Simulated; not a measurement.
Molecular dynamics of Ca₄Mg₃C₈O₂₄, charge -2

Input:

```yaml
accuracy: low
crystal:
  lattice:
    - [-4.854969, -2.803018, 5.38734]
    - [4.854969, -2.803018, 5.38734]
    - [0.0, 5.606035, 5.38734]
  atoms:
    - { symbol: Ca, position: [-0.00816313, -0.00912217, 0.00269451] }
    - { symbol: Mg, position: [0.49084632, 0.51421359, 0.52934015] }
    - { symbol: C, position: [0.22378172, 0.24154711, 0.27392574] }
    - { symbol: C, position: [0.74295357, 0.7480087, 0.75680384] }
    - { symbol: O, position: [0.62125226, 0.38637655, 0.73261585] }
    - { symbol: O, position: [0.70727996, 0.62319739, 0.39801986] }
    - { symbol: O, position: [0.37418491, 0.75490809, 0.62714623] }
    - { symbol: O, position: [0.39118826, 0.62897047, 0.28500222] }
    - { symbol: O, position: [0.2506762, 0.39653834, 0.63309428] }
    - { symbol: O, position: [0.61625949, 0.27152447, 0.38018052] }
    - { symbol: Ca, position: [0.49004133, 0.50675651, 0.01266138] }
    - { symbol: Mg, position: [-0.0061225, -0.0142516, 0.50967536] }
    - { symbol: C, position: [0.76292605, 0.73839591, 0.25962047] }
    - { symbol: C, position: [0.25073561, 0.25211824, 0.75924687] }
    - { symbol: O, position: [0.0930749, 0.88313797, 0.73881439] }
    - { symbol: O, position: [0.20453491, 0.12518446, 0.42578936] }
    - { symbol: O, position: [0.86753791, 0.24780361, 0.61245477] }
    - { symbol: O, position: [0.89648844, 0.10606073, 0.28271846] }
    - { symbol: O, position: [0.75713655, 0.8854511, 0.61869153] }
    - { symbol: O, position: [0.12033767, 0.76584249, 0.39810624] }
    - { symbol: Ca, position: [0.49682528, 0.01667918, 0.46307019] }
    - { symbol: C, position: [0.7411545, 0.24797026, 0.74222875] }
    - { symbol: C, position: [0.26247987, 0.75917338, 0.26664202] }
    - { symbol: O, position: [0.12450904, 0.38075412, 0.24786655] }
    - { symbol: O, position: [0.24319208, 0.65613579, 0.90781905] }
    - { symbol: O, position: [0.9204151, 0.71577385, 0.19189328] }
    - { symbol: O, position: [0.83956022, 0.59998266, 0.75783572] }
    - { symbol: O, position: [0.78394383, 0.33152233, 0.09649394] }
    - { symbol: O, position: [0.12814208, 0.22815579, 0.8916104] }
    - { symbol: Ca, position: [-0.00589625, 0.51818192, 0.49324029] }
    - { symbol: Mg, position: [0.48731691, 0.01161415, -0.00247624] }
    - { symbol: C, position: [0.2356867, 0.75806111, 0.75992292] }
    - { symbol: C, position: [0.76584629, 0.24891615, 0.25406086] }
    - { symbol: O, position: [0.63447361, 0.88609251, 0.20302481] }
    - { symbol: O, position: [0.72484439, 0.12431532, 0.87675926] }
    - { symbol: O, position: [0.35887755, 0.19618922, 0.15034141] }
    - { symbol: O, position: [0.39621913, 0.12765807, 0.75143341] }
    - { symbol: O, position: [0.26165458, 0.88773495, 0.12760056] }
    - { symbol: O, position: [0.61574027, 0.787494, 0.89438619] }
total_charge: -2
basis:
  ecutwfc: 420.0
kpoints:
  mp_grid: { grid: [1, 1, 1] }
hamiltonian:
  xc: pbe
scf:
  occupations: { method: fermi_dirac, width: 0.05 }
  lower_state_search: "off"
md:
  timestep: 1
  n_steps: 270
  ensemble: nve
  temperature: 650.0
  initial_velocities: maxwell_boltzmann
  seed: 478228
```

Run as:

```bash
$ dft run input.yaml --threads 1 --pin off --max-ram 3072MiB --backend cpu --events-out ev --progress --plain --runs-dir out
```

It goes on from the last frame of an earlier run, with new velocities.

Output, in part (step lines):

```
md step     0: t =     0.00 fs  T =   650.0 K  F+E_penalty+E_count = -28671.82574776 eV  E_kin = 3.192722 eV  conserved = -28668.63302578 eV  (11 SCF iters)
md step     1: t =     1.00 fs  T =   649.0 K  F+E_penalty+E_count = -28671.82062832 eV  E_kin = 3.187626 eV  conserved = -28668.63300239 eV  (9 SCF iters)
md step     2: t =     2.00 fs  T =   649.4 K  F+E_penalty+E_count = -28671.82355922 eV  E_kin = 3.189719 eV  conserved = -28668.63384027 eV  (9 SCF iters)
md step     3: t =     3.00 fs  T =   648.6 K  F+E_penalty+E_count = -28671.82092165 eV  E_kin = 3.185933 eV  conserved = -28668.63498905 eV  (9 SCF iters)
md step     4: t =     4.00 fs  T =   643.1 K  F+E_penalty+E_count = -28671.79438631 eV  E_kin = 3.158732 eV  conserved = -28668.63565385 eV  (9 SCF iters)
md step     5: t =     5.00 fs  T =   630.6 K  F+E_penalty+E_count = -28671.73274901 eV  E_kin = 3.097396 eV  conserved = -28668.63535331 eV  (5 SCF iters)
md step     6: t =     6.00 fs  T =   611.8 K  F+E_penalty+E_count = -28671.63923756 eV  E_kin = 3.005027 eV  conserved = -28668.63421090 eV  (4 SCF iters)
md step     7: t =     7.00 fs  T =   589.8 K  F+E_penalty+E_count = -28671.52992066 eV  E_kin = 2.897099 eV  conserved = -28668.63282119 eV  (4 SCF iters)
[... lines left out ...]
```

The steps, from the saved trajectory:

```csv
time (fs),T (K),potential energy less start (eV),conserved less start (meV/atom)
0.0,650,0.000,0.00
9.0,551,0.487,0.04
18.0,488,0.799,0.02
27.0,535,0.560,-0.08
36.0,503,0.720,-0.08
45.0,528,0.599,-0.07
54.0,510,0.689,-0.01
63.0,486,0.807,0.03
72.0,475,0.862,0.07
81.0,604,0.223,-0.04
90.0,634,0.077,-0.09
99.0,680,-0.149,-0.10
108.0,548,0.502,0.06
117.0,546,0.512,0.05
126.0,581,0.339,-0.04
135.0,473,0.870,0.04
144.0,587,0.307,-0.03
153.0,593,0.279,-0.06
162.0,604,0.223,-0.10
171.0,500,0.737,0.04
180.0,481,0.833,0.01
189.0,486,0.807,0.01
198.0,527,0.602,0.00
207.0,575,0.366,-0.03
216.0,567,0.407,-0.01
225.0,640,0.050,-0.03
234.0,566,0.417,0.07
243.0,683,-0.165,-0.05
252.0,661,-0.053,-0.02
261.0,552,0.483,0.08
270.0,529,0.594,0.03
```

All steps were run. The conserved energy stayed within 0.14 meV per atom of its start (net change 0.027 meV per atom), so the integration is sound. A run of 0.27 ps of so small a system gives no equilibrium averages. Limits of this set-up: coarse k mesh, low accuracy level, charged cell in a uniform background, uncorrected.

Mean squared displacements from the first frame to the last, about the centre of mass: Ca 0.06 Å², Mg 0.08 Å², C 0.04 Å², O 0.09 Å².

Last frame:

```xyz
39
Lattice="-4.8550 -2.8030 5.3873 4.8550 -2.8030 5.3873 0.0000 5.6060 5.3873" Properties=species:S:1:pos:R:3
Ca 0.176 0.186 -0.064
Mg 0.012 -0.094 7.932
C -0.021 0.099 4.166
C 0.255 -0.052 12.199
O -1.139 1.282 9.369
O -0.261 -1.402 9.451
O 1.651 0.462 9.378
O 1.242 -1.328 6.892
O 0.437 1.571 6.731
O -1.851 -0.246 7.026
Ca -0.018 -2.688 5.344
Mg -0.133 2.838 2.805
C 0.106 -2.674 9.404
C -0.031 2.758 6.738
O 3.670 1.343 9.573
O -0.578 1.281 4.090
O -3.256 0.365 9.458
O -3.763 -1.387 7.244
O 0.592 -1.264 12.093
O 3.320 -0.474 6.804
Ca -2.464 1.465 5.230
C -2.421 1.377 9.290
C 2.581 -1.492 6.864
O 1.287 -0.017 4.231
O 1.991 2.724 9.523
O -0.779 -3.517 9.434
O -0.990 0.210 12.222
O -2.101 -2.399 6.248
O 0.708 3.759 6.556
Ca 2.640 1.537 5.578
Mg -2.320 -1.534 2.712
C 2.421 1.543 9.410
C -2.538 -1.340 6.855
O 1.337 -3.029 9.394
O -3.120 2.513 9.056
O -0.825 -0.960 4.182
O -1.355 2.848 6.775
O 2.983 -2.714 6.962
O 1.085 1.036 12.172
```

The run took 16 min on 1 thread of Arm Neoverse V2, on a shared host, peak memory 0.57 GiB.
